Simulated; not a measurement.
**Ta3Ru: relaxation of cell and atoms with PBEsol**

Crystal: Ta3Ru.

```xyz
4
Lattice="0.0000 3.2183 3.2183 3.2183 0.0000 3.2183 3.2183 3.2183 0.0000" Properties=species:S:1:pos:R:3 pbc="T T T"
Ta    3.2183    3.2183    3.2183
Ta    4.8274    4.8274    4.8274
Ta    1.6091    1.6091    1.6091
Ru    0.0000    0.0000    0.0000
```

The cell comes from a database or a generator and needn't be the stable form of this composition.

```yaml
Program: an electronic-structure code
Task: relaxation of cell and atoms
Functional: PBEsol
Potentials_or_basis: built-in PAW
Cutoff: "420 eV (not typed: the program's choice for these potentials)"
k_mesh: 7 × 7 × 7
Occupations: fermi-dirac, width 0.05 eV
Spin: no spin polarisation
Target_pressure: 20 GPa
Target_pressure_GPa: 20
```

| Property | Result |
| --- | --- |
| Relaxed volume | 15.20 Å³/atom |
| Relaxed cell | a = 4.414 Å, b = 4.414 Å, c = 4.414 Å, α = 60.00°, β = 60.00°, γ = 60.00° |
| Space group after relaxing (to 0.05 Å) | Fm-3m (No. 225) |
| Energy change on relaxing (the enthalpy is what falls) | +59.5 meV/atom |
| Ionic steps | 6 |
| Pressure after relaxing | 20.0 GPa |
| Band gap on the k mesh | none (metal or under the smearing width) |

The path:
```tsv
step	energy change (eV)	largest force (eV/Å)	volume (Å³)
1	0.0000	0.0000	66.67
2	0.8774	0.0000	57.38
3	0.1798	0.0000	61.29
4	0.2313	0.0000	60.85
5	0.2361	0.0000	60.81
6	0.2378	0.0000	60.81
```

Final structure:
```yaml
crystal:
  lattice:
    - [0.00000, 3.12110, 3.12110]
    - [3.12110, 0.00000, 3.12110]
    - [3.12110, 3.12110, 0.00000]
  atoms:
    - { symbol: Ta, position: [0.50000, 0.50000, 0.50000] }
    - { symbol: Ta, position: [0.75000, 0.75000, 0.75000] }
    - { symbol: Ta, position: [0.25000, 0.25000, 0.25000] }
    - { symbol: Ru, position: [0.00000, 0.00000, 0.00000] }
```

Levels at points of the mesh, in eV from the Fermi level:
```csv
k point,band 24,band 25,band 26,band 27,band 28,band 29,band 30,band 31
"(0.00, 0.00, 0.00)",-2.02,-2.02,-0.25,-0.25,-0.25,1.08,1.08,4.94
```

Run time: 8 s on 2 threads of Arm Neoverse V2 (shared host), peak memory 0.38 GiB.

Caveat: the plane-wave basis is chosen anew once the cell has moved, so the energies of steps on either side of that aren't comparable; the PAW data sets come from PBE, with cores solved anew for the run's functional, which leaves a small shift of forces and pressure. The run has no spin-orbit coupling, so splittings on Ta are missing.
